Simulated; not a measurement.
# TiW: what a guessed cell relaxes into, part 2 of 2

Aim: relax a trial structure of TiW and see where it ends.

DFT PBE, scalar-relativistic, plane waves, PAW.

## 5. Full relaxation

The end of the coarse run is made exact in the group found at a tolerance of 0.06 Å and reduced to its primitive cell.

The input, input.yaml:

```yaml
crystal:
  lattice:
    - [2.8378908803, 0.0, 0.0]
    - [-1.4189454402, 2.4576855955, 0.0]
    - [0.0, 0.0, 4.7717562254]
  atoms:
    - { symbol: Ti, position: [0.3333333333, 0.6666666667, 0.0] }
    - { symbol: W, position: [0.6666666667, 0.3333333333, 0.5] }
basis:
  ecutwfc: 420
kpoints:
  mp_grid: { grid: [24, 24, 12] }
hamiltonian:
  xc: pbe
scf:
  occupations: { method: gaussian, width: 0.1 }
output:
  forces: true
  stress: true
  eigenvalues: true
relax:
  adjacent_minimum: "off"
  f_tol: 0.01
  max_steps: 80
  cell: { stress_tol: 0.05 }
```

On the command line:

```
$ dft run input.yaml --threads 1 --pin off --max-ram 2560MiB --backend cpu --events-out ev --progress --plain --runs-dir out
```

Standard output:

```text
Warning: RAYON_NUM_THREADS=1 ignored (pool sized by the plan → 1); use --threads N
[... 9 set-up lines as earlier in the session ...]
Crystal: 2 atoms, lattice volume = 33.281 Å³
Basis set: ecut = 420 eV, 651 PW (Γ), exchange–correlation on 40×40×64 points (8 copies of the dense FFT grid, shifted against one another)
Bands: 17, of which v1, the nominal top of the filled ones, is band 13 counted from 1 (12 counted from 0)
[... 2 set-up lines as earlier in the session ...]
k-points: 427 of 6912 (time reversal used)
[... 8 set-up lines as earlier in the session ...]
SCF iter   1: F=—  HF=-12883.959191 eV  |F-HF|=—  |Δ(HF+E_count)|=         —  Δρ=1.33e-2  dr2=1.78e-1  ethr=1.77e-3  ⟨swp⟩=4.8  Hψ=29959  notcnv=0
preconditioner: auto → none  [metal: Δε(μ)=0.003 eV  Ē_g=4.003 eV  σ=0.100 eV  W_gap=0.02  n_scr=8 (ndim 8)  ℏωp=20.4 eV  f_vac=0.000  D(μ)=2.74/eV (n_scr^D=34)  sad-step TF]
SCF iter   2: F=—  HF=-12883.955451 eV  |F-HF|=—  |Δ(HF+E_count)|=   3.74e-3  Δρ=1.23e-2  dr2=1.53e-1  ethr=6.86e-4  ⟨swp⟩=1.4  Hψ=10867  notcnv=0  defer=13
SCF iter   3: F=—  HF=-12883.943395 eV  |F-HF|=—  |Δ(HF+E_count)|=   1.21e-2  Δρ=1.73e-3  dr2=1.31e-3  ethr=5.88e-4  ⟨swp⟩=1.6  Hψ=7971  notcnv=0  defer=13
SCF iter   4: F=—  HF=-12883.943246 eV  |F-HF|=—  |Δ(HF+E_count)|=   1.49e-4  Δρ=7.56e-4  dr2=6.06e-4  ethr=5.02e-6  ⟨swp⟩=2.0  Hψ=9392  notcnv=0  defer=13
SCF iter   5: F=—  HF=-12883.943202 eV  |F-HF|=—  |Δ(HF+E_count)|=   4.42e-5  Δρ=3.26e-4  dr2=9.84e-5  ethr=2.33e-6  ⟨swp⟩=1.0  Hψ=7254  notcnv=0  defer=13
SCF iter   6: F=—  HF=-12883.943226 eV  |F-HF|=—  |Δ(HF+E_count)|=   2.34e-5  Δρ=8.04e-5  dr2=5.40e-6  ethr=3.79e-7  ⟨swp⟩=1.0  Hψ=7263  notcnv=0  defer=12
SCF iter   7: F=—  HF=-12883.943225 eV  |F-HF|=—  |Δ(HF+E_count)|=   3.53e-7  Δρ=1.12e-5  dr2=1.05e-7  ethr=2.08e-8  ⟨swp⟩=1.2  Hψ=7367  notcnv=0  defer=12
SCF iter   8: F=-12883.943225 eV  HF=-12883.943225 eV  |F-HF|=1.73e-10  |Δ(HF+E_count)|=   2.58e-9  Δρ=6.95e-7  dr2=2.44e-10  ethr=3.85e-10  ⟨swp⟩=4.3  Hψ=21700  notcnv=0
the search or the solves at the SCF's close seem to have found levels that the self-consistency loop had missed (the run counts 3). By its estimate they hold under 1e-12 electrons; where the run keeps them, the occupations were computed again with them
SCF 1 converged in 8 iterations: F = -12883.943225 eV  dr2 = 2.44e-10
relax step   1: F+E_penalty+E_count = -12883.94322527 eV  Δ(F+E_penalty+E_count) = +0.000e0 eV  max|allowed force component| = 3.701e-17 eV/Å  Δτ_max = 0.0000 Å  P = -0.621 GPa  Ω = 33.281 Å³  (8 SCF iters, dr2 threshold 1.00e-7 eV, accepted)
Crystal: 2 atoms, lattice volume = 33.032 Å³
Basis set: ecut = 420 eV, 665 PW (Γ), exchange–correlation on 40×40×64 points (8 copies of the dense FFT grid, shifted against one another)
[... 2 set-up lines as earlier in the session ...]
iter 1 solved again at ethr=2.65e-4 eV; its pass at ethr=3.10e-3 eV (dr2=6.89e-2 eV) is discarded
SCF iter   1: F=—  HF=-12883.957433 eV  |F-HF|=—  |Δ(HF+E_count)|=         —  Δρ=8.72e-3  dr2=6.87e-2  ethr=2.65e-4  ⟨swp⟩=1.0  Hψ=49407  notcnv=0
preconditioner: auto → Kerker (q_TF=auto, 2.622 Å⁻¹)  [metal: Δε(μ)=0.006 eV  Ē_g=3.997 eV  σ=0.100 eV  W_gap=0.03  n_scr=10 (ndim 8)  ℏωp=20.4 eV  f_vac=0.000  D(μ)=3.34/eV (n_scr^D=36)]
SCF iter   2: F=—  HF=-12883.952858 eV  |F-HF|=—  |Δ(HF+E_count)|=   4.58e-3  Δρ=4.29e-3  dr2=1.66e-2  ethr=2.64e-4  ⟨swp⟩=1.0  Hψ=7259  notcnv=0
SCF iter   3: F=—  HF=-12883.951253 eV  |F-HF|=—  |Δ(HF+E_count)|=   1.61e-3  Δρ=4.75e-4  dr2=8.04e-5  ethr=6.40e-5  ⟨swp⟩=1.2  Hψ=7334  notcnv=0
SCF iter   4: F=—  HF=-12883.951293 eV  |F-HF|=—  |Δ(HF+E_count)|=   4.02e-5  Δρ=1.19e-4  dr2=3.77e-6  ethr=3.09e-7  ⟨swp⟩=2.2  Hψ=9018  notcnv=0
iter 5 did not close the SCF: its close was put off for the readings that it lacked (scf_convergence_deferred on its scf_iter line)
SCF iter   5: F=-12883.951292 eV  HF=-12883.951292 eV  |F-HF|=4.10e-9  |Δ(HF+E_count)|=   3.41e-7  Δρ=1.59e-5  dr2=6.66e-8  ethr=1.45e-8  ⟨swp⟩=1.7  Hψ=8445  notcnv=0
SCF iter   6: F=-12883.951292 eV  HF=-12883.951292 eV  |F-HF|=3.27e-11  |Δ(HF+E_count)|=   1.22e-8  Δρ=3.11e-6  dr2=2.13e-9  ethr=2.56e-10  ⟨swp⟩=2.4  Hψ=26693  notcnv=0
the search or the solves at the SCF's close seem to have found levels that the self-consistency loop had missed (the run counts 7). By its estimate they hold under 1e-12 electrons; where the run keeps them, the occupations were computed again with them
SCF 2 converged in 6 iterations: F = -12883.951292 eV  dr2 = 2.13e-9
relax step   2: F+E_penalty+E_count = -12883.95129238 eV  Δ(F+E_penalty+E_count) = -8.067e-3 eV  max|allowed force component| = 4.626e-17 eV/Å  Δτ_max = 0.0000 Å  P = +1.056 GPa  Ω = 33.032 Å³  energy of the carried Pulay correction = +6.380e-5 eV  (6 SCF iters, dr2 threshold 2.00e-7 eV, accepted)
Crystal: 2 atoms, lattice volume = 33.993 Å³
Basis set: ecut = 420 eV, 677 PW (Γ), exchange–correlation on 40×40×64 points (8 copies of the dense FFT grid, shifted against one another)
iter 1 solved again at ethr=2.89e-5 eV; its pass at ethr=3.10e-3 eV (dr2=7.51e-3 eV) is discarded
SCF iter   1: F=—  HF=-12883.940884 eV  |F-HF|=—  |Δ(HF+E_count)|=         —  Δρ=3.63e-3  dr2=7.68e-3  ethr=2.89e-5  ⟨swp⟩=1.3  Hψ=49049  notcnv=0
preconditioner: auto → Kerker (q_TF=auto, 2.609 Å⁻¹)  [metal: Δε(μ)=0.003 eV  Ē_g=3.936 eV  σ=0.100 eV  W_gap=0.02  n_scr=10 (ndim 8)  ℏωp=20.1 eV  f_vac=0.000  D(μ)=3.25/eV (n_scr^D=36)]
SCF iter   2: F=—  HF=-12883.939938 eV  |F-HF|=—  |Δ(HF+E_count)|=   9.46e-4  Δρ=2.09e-3  dr2=2.44e-3  ethr=2.89e-5  ⟨swp⟩=1.0  Hψ=7259  notcnv=0
SCF iter   3: F=—  HF=-12883.939473 eV  |F-HF|=—  |Δ(HF+E_count)|=   4.65e-4  Δρ=2.88e-4  dr2=2.63e-5  ethr=9.40e-6  ⟨swp⟩=1.8  Hψ=8387  notcnv=0
SCF iter   4: F=—  HF=-12883.939555 eV  |F-HF|=—  |Δ(HF+E_count)|=   8.20e-5  Δρ=5.81e-5  dr2=7.07e-7  ethr=1.01e-7  ⟨swp⟩=1.9  Hψ=8634  notcnv=0
iter 5 did not close the SCF: its close was put off for the readings that it lacked (scf_convergence_deferred on its scf_iter line)
SCF iter   5: F=-12883.939555 eV  HF=-12883.939555 eV  |F-HF|=3.51e-9  |Δ(HF+E_count)|=   1.45e-8  Δρ=1.09e-5  dr2=3.20e-8  ethr=2.72e-9  ⟨swp⟩=2.7  Hψ=12396  notcnv=0
SCF iter   6: F=-12883.939555 eV  HF=-12883.939555 eV  |F-HF|=2.15e-10  |Δ(HF+E_count)|=   5.34e-9  Δρ=1.93e-6  dr2=9.98e-10  ethr=1.23e-10  ⟨swp⟩=2.1  Hψ=22348  notcnv=0
SCF 3 converged in 6 iterations: F = -12883.939555 eV  dr2 = 9.98e-10
relax step   3: F+E_penalty+E_count = -12883.93955472 eV  Δ(F+E_penalty+E_count) = +1.174e-2 eV  max|allowed force component| = 3.701e-17 eV/Å  Δτ_max = 0.0000 Å  P = -3.937 GPa  Ω = 33.993 Å³  energy of the carried Pulay correction = -1.567e-4 eV  (6 SCF iters, dr2 threshold 2.00e-7 eV, rejected (line search))
Crystal: 2 atoms, lattice volume = 33.232 Å³
iter 1 solved again at ethr=1.71e-5 eV; its pass at ethr=3.10e-3 eV (dr2=4.45e-3 eV) is discarded
SCF iter   1: F=—  HF=-12883.952802 eV  |F-HF|=—  |Δ(HF+E_count)|=         —  Δρ=2.87e-3  dr2=4.45e-3  ethr=1.71e-5  ⟨swp⟩=1.6  Hψ=50140  notcnv=0
preconditioner: auto → Kerker (q_TF=auto, 2.619 Å⁻¹)  [metal: Δε(μ)=0.003 eV  Ē_g=4.007 eV  σ=0.100 eV  W_gap=0.02  n_scr=10 (ndim 8)  ℏωp=20.4 eV  f_vac=0.000  D(μ)=3.30/eV (n_scr^D=36)]
SCF iter   2: F=—  HF=-12883.952244 eV  |F-HF|=—  |Δ(HF+E_count)|=   5.57e-4  Δρ=1.64e-3  dr2=1.40e-3  ethr=1.71e-5  ⟨swp⟩=1.0  Hψ=7259  notcnv=0
SCF iter   3: F=—  HF=-12883.951978 eV  |F-HF|=—  |Δ(HF+E_count)|=   2.66e-4  Δρ=2.25e-4  dr2=1.50e-5  ethr=5.38e-6  ⟨swp⟩=1.7  Hψ=8143  notcnv=0
SCF iter   4: F=—  HF=-12883.952036 eV  |F-HF|=—  |Δ(HF+E_count)|=   5.79e-5  Δρ=4.57e-5  dr2=3.90e-7  ethr=5.79e-8  ⟨swp⟩=2.0  Hψ=8943  notcnv=0
SCF iter   5: F=—  HF=-12883.952036 eV  |F-HF|=—  |Δ(HF+E_count)|=   4.01e-7  Δρ=7.67e-6  dr2=1.72e-8  ethr=1.50e-9  ⟨swp⟩=2.6  Hψ=12351  notcnv=0
SCF iter   6: F=—  HF=-12883.952036 eV  |F-HF|=—  |Δ(HF+E_count)|=   2.30e-9  Δρ=1.44e-6  dr2=5.41e-10  ethr=6.62e-11  ⟨swp⟩=1.7  Hψ=9715  notcnv=0
SCF iter   7: F=-12883.952036 eV  HF=-12883.952036 eV  |F-HF|=0.00e0  |Δ(HF+E_count)|=  3.64e-12  Δρ=2.28e-7  dr2=1.44e-11  ethr=1.00e-12  ⟨swp⟩=4.1  Hψ=35866  notcnv=0
SCF 4 converged in 7 iterations: F = -12883.952036 eV  dr2 = 1.44e-11
relax step   4: F+E_penalty+E_count = -12883.95203636 eV  Δ(F+E_penalty+E_count) = -7.440e-4 eV  max|allowed force component| = 6.014e-17 eV/Å  Δτ_max = 0.0000 Å  P = -0.051 GPa  Ω = 33.232 Å³  energy of the carried Pulay correction = +1.734e-5 eV  (7 SCF iters, accepted)
Crystal: 2 atoms, lattice volume = 33.223 Å³
iter 1 solved again at ethr=1.90e-8 eV; its pass at ethr=3.10e-3 eV (dr2=4.95e-6 eV) is discarded
SCF iter   1: F=—  HF=-12883.951979 eV  |F-HF|=—  |Δ(HF+E_count)|=         —  Δρ=6.37e-5  dr2=4.85e-6  ethr=1.90e-8  ⟨swp⟩=1.0  Hψ=39250  notcnv=0
preconditioner: auto → Kerker (q_TF=auto, 2.619 Å⁻¹)  [metal: Δε(μ)=0.007 eV  Ē_g=4.009 eV  σ=0.100 eV  W_gap=0.04  n_scr=10 (ndim 8)  ℏωp=20.4 eV  f_vac=0.000  D(μ)=3.28/eV (n_scr^D=36)]
SCF iter   2: F=—  HF=-12883.952040 eV  |F-HF|=—  |Δ(HF+E_count)|=   6.08e-5  Δρ=3.09e-5  dr2=1.20e-6  ethr=1.87e-8  ⟨swp⟩=1.0  Hψ=7259  notcnv=0
iter 3 did not close the SCF: its close was put off for the readings that it lacked (scf_convergence_deferred on its scf_iter line)
SCF iter   3: F=-12883.952040 eV  HF=-12883.952040 eV  |F-HF|=6.66e-10  |Δ(HF+E_count)|=   8.79e-8  Δρ=2.48e-6  dr2=1.81e-9  ethr=4.60e-9  ⟨swp⟩=1.1  Hψ=7296  notcnv=0
iter 4 did not close the SCF: its close was put off for the readings that it lacked (scf_convergence_deferred on its scf_iter line)
SCF iter   4: F=-12883.952040 eV  HF=-12883.952040 eV  |F-HF|=2.73e-11  |Δ(HF+E_count)|=  1.55e-10  Δρ=6.36e-7  dr2=1.07e-10  ethr=6.94e-12  ⟨swp⟩=2.2  Hψ=10192  notcnv=0
iter 5 did not close the SCF: its close was put off for the readings that it lacked (scf_convergence_deferred on its scf_iter line)
SCF iter   5: F=-12883.952040 eV  HF=-12883.952040 eV  |F-HF|=1.09e-11  |Δ(HF+E_count)|=  9.09e-12  Δρ=1.55e-7  dr2=1.01e-11  ethr=1.00e-12  ⟨swp⟩=1.0  Hψ=7259  notcnv=0
SCF iter   6: F=-12883.952040 eV  HF=-12883.952040 eV  |F-HF|=3.64e-12  |Δ(HF+E_count)|=  3.64e-12  Δρ=2.85e-8  dr2=2.21e-13  ethr=1.00e-12  ⟨swp⟩=1.0  Hψ=16233  notcnv=0
SCF 5 converged in 6 iterations: F = -12883.952040 eV  dr2 = 2.21e-13
relax step   5: F+E_penalty+E_count = -12883.95203991 eV  Δ(F+E_penalty+E_count) = -3.556e-6 eV  max|allowed force component| = 3.701e-17 eV/Å  Δτ_max = 0.0000 Å  P = -0.001 GPa  Ω = 33.223 Å³  energy of the carried Pulay correction = +1.943e-5 eV  (6 SCF iters, dr2 threshold 7.46e-9 eV, accepted)
Basis set: ecut = 420 eV, 665 PW (Γ), exchange–correlation on 40×40×72 points (8 copies of the dense FFT grid, shifted against one another)
[... 1 set-up line as earlier in the session ...]
iter 1 solved again at ethr=1.63e-8 eV; its pass at ethr=3.10e-3 eV (dr2=4.23e-6 eV) is discarded
SCF iter   1: F=—  HF=-12883.952031 eV  |F-HF|=—  |Δ(HF+E_count)|=         —  Δρ=1.38e-4  dr2=1.95e-7  ethr=1.63e-8  ⟨swp⟩=3.4  Hψ=52819  notcnv=0
SCF iter   2: F=—  HF=-12883.952022 eV  |F-HF|=—  |Δ(HF+E_count)|=   8.77e-6  Δρ=7.01e-5  dr2=5.13e-8  ethr=7.51e-10  ⟨swp⟩=1.0  Hψ=7327  notcnv=0
SCF iter   3: F=—  HF=-12883.952025 eV  |F-HF|=—  |Δ(HF+E_count)|=   3.06e-6  Δρ=1.23e-6  dr2=1.45e-10  ethr=1.97e-10  ⟨swp⟩=2.0  Hψ=12073  notcnv=0
iter 4 did not close the SCF: its close was put off for the readings that it lacked (scf_convergence_deferred on its scf_iter line)
SCF iter   4: F=-12883.952025 eV  HF=-12883.952025 eV  |F-HF|=7.28e-12  |Δ(HF+E_count)|=  9.09e-11  Δρ=1.66e-7  dr2=2.49e-12  ethr=1.00e-12  ⟨swp⟩=2.3  Hψ=11556  notcnv=0
iter 5 did not close the SCF: its close was put off for the readings that it lacked (scf_convergence_deferred on its scf_iter line)
SCF iter   5: F=-12883.952025 eV  HF=-12883.952025 eV  |F-HF|=0.00e0  |Δ(HF+E_count)|=  3.64e-12  Δρ=2.44e-8  dr2=1.56e-13  ethr=1.00e-12  ⟨swp⟩=1.0  Hψ=7259  notcnv=0
iter 6 did not close the SCF: its close was put off for the readings that it lacked (scf_convergence_deferred on its scf_iter line)
SCF iter   6: F=-12883.952025 eV  HF=-12883.952025 eV  |F-HF|=1.82e-12  |Δ(HF+E_count)|=    0.00e0  Δρ=6.91e-9  dr2=1.35e-14  ethr=1.00e-12  ⟨swp⟩=1.0  Hψ=7259  notcnv=0
iter 7 did not close the SCF: its close was put off for the readings that it lacked (scf_convergence_deferred on its scf_iter line)
SCF iter   7: F=-12883.952025 eV  HF=-12883.952025 eV  |F-HF|=1.82e-12  |Δ(HF+E_count)|=  3.64e-12  Δρ=9.42e-10  dr2=2.17e-16  ethr=1.00e-12  ⟨swp⟩=1.0  Hψ=7259  notcnv=0
SCF iter   8: F=-12883.952025 eV  HF=-12883.952025 eV  |F-HF|=0.00e0  |Δ(HF+E_count)|=  9.09e-12  Δρ=2.12e-10  dr2=1.15e-17  ethr=1.00e-12  ⟨swp⟩=2.0  Hψ=18009  notcnv=0
SCF 6 converged in 8 iterations: F = -12883.952025 eV  dr2 = 1.15e-17
relax step   6: F+E_penalty+E_count = -12883.95202516 eV  Δ(F+E_penalty+E_count) = +1.475e-5 eV  max|allowed force component| = 2.776e-17 eV/Å  Δτ_max = 0.0000 Å  P = +0.001 GPa  Ω = 33.223 Å³  stress off target by 4.01e-3 GPa  SCF on the basis re-selected at this cell (its energy is not comparable with the rows above)  (8 SCF iters)
basis re-selected at this cell: Δ(F+E_penalty+E_count) = +1.475e-5 eV, ΔP = +0.002 GPa vs the last step (what re-selecting the basis moved, of the pressure what is left beyond the Pulay correction that the steps carried, after the strain that the cell walked since its last selection, with what the two solves' SCF thresholds leave and, on support functions, any second-order correction that the steps lacked; it is no measure of the basis error at this ecutwfc). The dense FFT grid was sized anew with the basis: this SCF ran on 20×20×36 points, the steps before it on 20×20×32, so part of this shift can come from that change (see relax.cell in the input reference). This SCF's stress stands 4.01e-3 GPa from its target on what of the cell is left free (relax.cell.stress_tol is 5.00e-2 GPa) and its largest allowed force component is 2.78e-17 eV/Å (relax.f_tol is 1.00e-2 eV/Å): within both
SCF converged after 8 iterations
Free energy (F): -12883.952025 eV
Harris-Foulkes:  -12883.952025 eV  (|F-HF|=0.00e0)
Internal energy: -12883.935620 eV  (E = F + TS)
E sigma→0 (E₀):  -12883.943823 eV
Entropy (-TS):   -0.016405 eV (-8.203 meV/atom)
Fermi energy:    17.596727 eV
--- Per-component energies (eV) ---
  E_band       = -250.726629
  E_kinetic    = 721.834414
  E_local      = -1439.368757  (includes V_loc(G=0)·N_el)
  E_nonlocal   = 9.418384
  E_hartree    = 556.747776
  E_xc         = -363.921783
  E_vxc        = -360.150591  (∫ρ·V_xc dr)
  E_paw        = -9610.195620  (= ΣΔE_a)
  E_vpaw       = -295.955697  (= ΣTr[D̂ρ^β])
  E_aug_tail   = 0.000066  (compensation charges beyond the density's cutoff)
  E_ewald      = -2758.450100
  E_smearing   = -0.016405  (= −TS)
  E_closure    = 0.000000  (closes the sum)
  Σ components = -12883.952025   (vs F -12883.952025, Δ=0.00e0)
--- Forces (eV/Å), atoms counted from 1 ---
  atom   1  Ti    -0.00000000     0.00000000    -0.00000000
  atom   2  W      0.00000000    -0.00000000     0.00000000
  max |Σ_I F_I| component: 1.85e-17 eV/Å
--- Stress (GPa, compression-positive) ---
       -0.000420      -0.000000      -0.000000
       -0.000000      -0.000420      -0.000000
       -0.000000      -0.000000       0.004007
  P = ⅓ Tr σ = 0.0011 GPa (0.011 kbar)
--- Band table (eV; the first three rows and the last of 427) ---
  k-point 0: bands = ["-56.0399", "-39.0666", "-20.3802", "-19.7503", "-19.7503", "-15.2614", "-14.9651", "-14.9651", "9.6842", "13.2621", "17.3390", "17.4406", "17.4406", "17.5819", "18.6620", "18.6620", "19.6497"]
  k-point 1: bands = ["-56.0399", "-39.0666", "-20.3786", "-19.7503", "-19.7503", "-15.2644", "-14.9652", "-14.9652", "9.7337", "13.2569", "17.2208", "17.4305", "17.4305", "17.5500", "18.6359", "18.6359", "19.7019"]
  k-point 2: bands = ["-56.0398", "-39.0667", "-20.3740", "-19.7502", "-19.7502", "-15.2725", "-14.9653", "-14.9653", "9.8763", "13.2357", "16.8975", "17.4049", "17.4049", "17.4808", "18.5691", "18.5691", "19.8450"]
  k-point 426: bands = ["-55.9410", "-38.9264", "-20.4746", "-20.4656", "-20.1898", "-15.4589", "-15.4494", "-15.1585", "15.1092", "15.2779", "15.5833", "15.6598", "16.3038", "17.3238", "18.8201", "18.8988", "21.2255"]
--- Relaxed structure (5 steps of the walk, 4 accepted, 1 SCFs on fresh bases) ---
  F+E_penalty+E_count = -12883.95202516 eV   max|allowed force component| = 2.776e-17 eV/Å   (the final SCF, on the basis selected at the relaxed cell)
  cell:  # Å, volume = 33.2234 Å³
    - [2.805276219846628, 2.85357418744144e-11, 0.0]
    - [-1.4026381099480267, 2.4294404710052917, 0.0]
    - [0.0, 0.0, 4.874859879397684]
  atoms:
    - { symbol: Ti, position: [0.3333333333333333, 0.6666666666666667, 0.0] }
    - { symbol: W, position: [0.6666666666666666, 0.33333333333333337, 0.5000000000000001] }
```

Run time: 57 s. Hardware: 1 thread of AMD EPYC 9R45 (Zen 5), shared host; peak memory 0.61 GiB.

Relaxation path:

| step | energy from step 1 (eV/cell) | largest force component (eV/Å) | pressure (GPa) | volume (Å³) |
| --- | --- | --- | --- | --- |
| 1 | 0.0000 | 0.0000 | -0.62 | 33.28 |
| 2 | -0.0081 | 0.0000 | 1.06 | 33.03 |
| 3 | 0.0037 | 0.0000 | -3.94 | 33.99 |
| 4 | -0.0088 | 0.0000 | -0.05 | 33.23 |
| 5 | -0.0088 | 0.0000 | 0.00 | 33.22 |
| 6 | -0.0088 | 0.0000 | 0.00 | 33.22 |

Step 1 is the start. Step 6 repeats the geometry before it on a plane-wave basis chosen anew for that cell, so its energy need not be comparable with the rows above. Step 3 was tried and not accepted.

|  | before | after | change |
| --- | --- | --- | --- |
| a (Å) | 2.838 | 2.805 | -1.1 % |
| b (Å) | 2.838 | 2.805 | -1.1 % |
| c (Å) | 4.772 | 4.875 | +2.2 % |
| volume (Å³/atom) | 16.64 | 16.61 | -0.2 % |
| shortest distance (Å) | 2.838 | 2.805 | -1.1 % |
| space group (0.01 Å) | P-6m2 | P-6m2 | same |

Forces and stress were held to the start's 12 operations: a distortion of lower symmetry was not tested.

## 6. Changed: chi_scale 0.1

The input, input.yaml:

```yaml
crystal:
  lattice:
    - [2.8052762198, 0.0, 0.0]
    - [-1.4026381099, 2.429440471, 0.0]
    - [0.0, 0.0, 4.8748598794]
  atoms:
    - { symbol: Ti, position: [0.3333333333, 0.6666666667, 0.0] }
    - { symbol: W, position: [0.6666666667, 0.3333333333, 0.5] }
basis:
  ecutwfc: 420
kpoints:
  mp_grid: { grid: [24, 24, 12] }
hamiltonian:
  xc: pbe
scf:
  occupations: { method: gaussian, width: 0.1 }
  initial_density: { chi_scale: 0.1 }
output:
  forces: true
  eigenvalues: true
  stress: true
```

On the command line:

```
$ dft run input.yaml --threads 1 --pin off --max-ram 2560MiB --backend cpu --events-out ev --progress --plain --runs-dir out
```

Standard output, cut to the lines that bear on the results:

```text
Warning: RAYON_NUM_THREADS=1 ignored (pool sized by the plan → 1); use --threads N
[...]
[... 4 set-up lines as earlier in the session ...]
[...]
Crystal: 2 atoms, lattice volume = 33.223 Å³
Basis set: ecut = 420 eV, 665 PW (Γ), exchange–correlation on 40×40×72 points (8 copies of the dense FFT grid, shifted against one another)
Bands: 17, of which v1, the nominal top of the filled ones, is band 13 counted from 1 (12 counted from 0)
[... 2 set-up lines as earlier in the session ...]
k-points: 427 of 6912 (time reversal used)
[...]
SCF iter   1: F=—  HF=-12889.958587 eV  |F-HF|=—  |Δ(HF+E_count)|=         —  Δρ=2.66e-1  dr2=7.92e1  ethr=3.10e-3  ⟨swp⟩=4.5  Hψ=30573  notcnv=0
[...]
SCF iter   8: F=-12883.952025 eV  HF=-12883.952025 eV  |F-HF|=9.59e-9  |Δ(HF+E_count)|=   3.24e-8  Δρ=8.98e-6  dr2=2.04e-8  ethr=3.85e-10  ⟨swp⟩=5.7  Hψ=31662  notcnv=0
[...]
SCF converged after 8 iterations
Free energy (F): -12883.952025 eV
[...]
E sigma→0 (E₀):  -12883.943823 eV
Entropy (-TS):   -0.016405 eV (-8.203 meV/atom)
Fermi energy:    17.596687 eV
[...]
--- Forces (eV/Å), atoms counted from 1 ---
  atom   1  Ti    -0.00000000    -0.00000000     0.00000000
  atom   2  W      0.00000000     0.00000000     0.00000000
[...]
--- Stress (GPa, compression-positive) ---
       -0.000782       0.000000      -0.000000
        0.000000      -0.000782       0.000000
       -0.000000       0.000000       0.003714
  P = ⅓ Tr σ = 0.0007 GPa (0.007 kbar)
--- Band table (eV; the first three rows and the last of 427) ---
  k-point 0: bands = ["-56.0400", "-39.0666", "-20.3803", "-19.7504", "-19.7504", "-15.2614", "-14.9652", "-14.9652", "9.6842", "13.2621", "17.3389", "17.4405", "17.4405", "17.5820", "18.6619", "18.6619", "19.6496"]
[...]
```

It took 9.8 s on 1 thread of AMD EPYC 9R45 (Zen 5), shared host; peak memory 0.56 GiB.

```tsv
run	ending	energy change	pressure (GPa)	gap (eV)	force (eV/Å)	cycles	time
step 5	converged	0	0.0	0.00	0.00	-	57 s
variant	converged	0.0 meV/atom	0.0	0.00	0.00	8	9.8 s
```

The changed start doesn't alter the result here (within 0.5 meV/atom).

## 7. Outcome

What follows sums up all 2 parts. Changes of volume or cell count from the first structure of part 1.

```
                              quantity                                                                       value
symmetry at the end (tolerance 0.05 Å)                                                 space group P-6m2 (No. 187)
                     conventional cell  a = 2.805 Å, b = 2.805 Å, c = 4.875 Å, α = 90.00°, β = 90.00°, γ = 120.00°
                                volume                                                               16.61 Å³/atom
              energy over the elements                                                               +0.27 eV/atom
                       gap on the mesh                                                                none (metal)
```

What this shows: The space group P-6m2 (No. 187) is kept, and the volume per atom grows by 5.2 % from the first guess. The formation energy is positive, so the separate elements lie lower. No finished test with a distortion of lower symmetry is shown, so the end may be a saddle point. The runs treat W without spin-orbit coupling. Other magnetic orders were not searched.
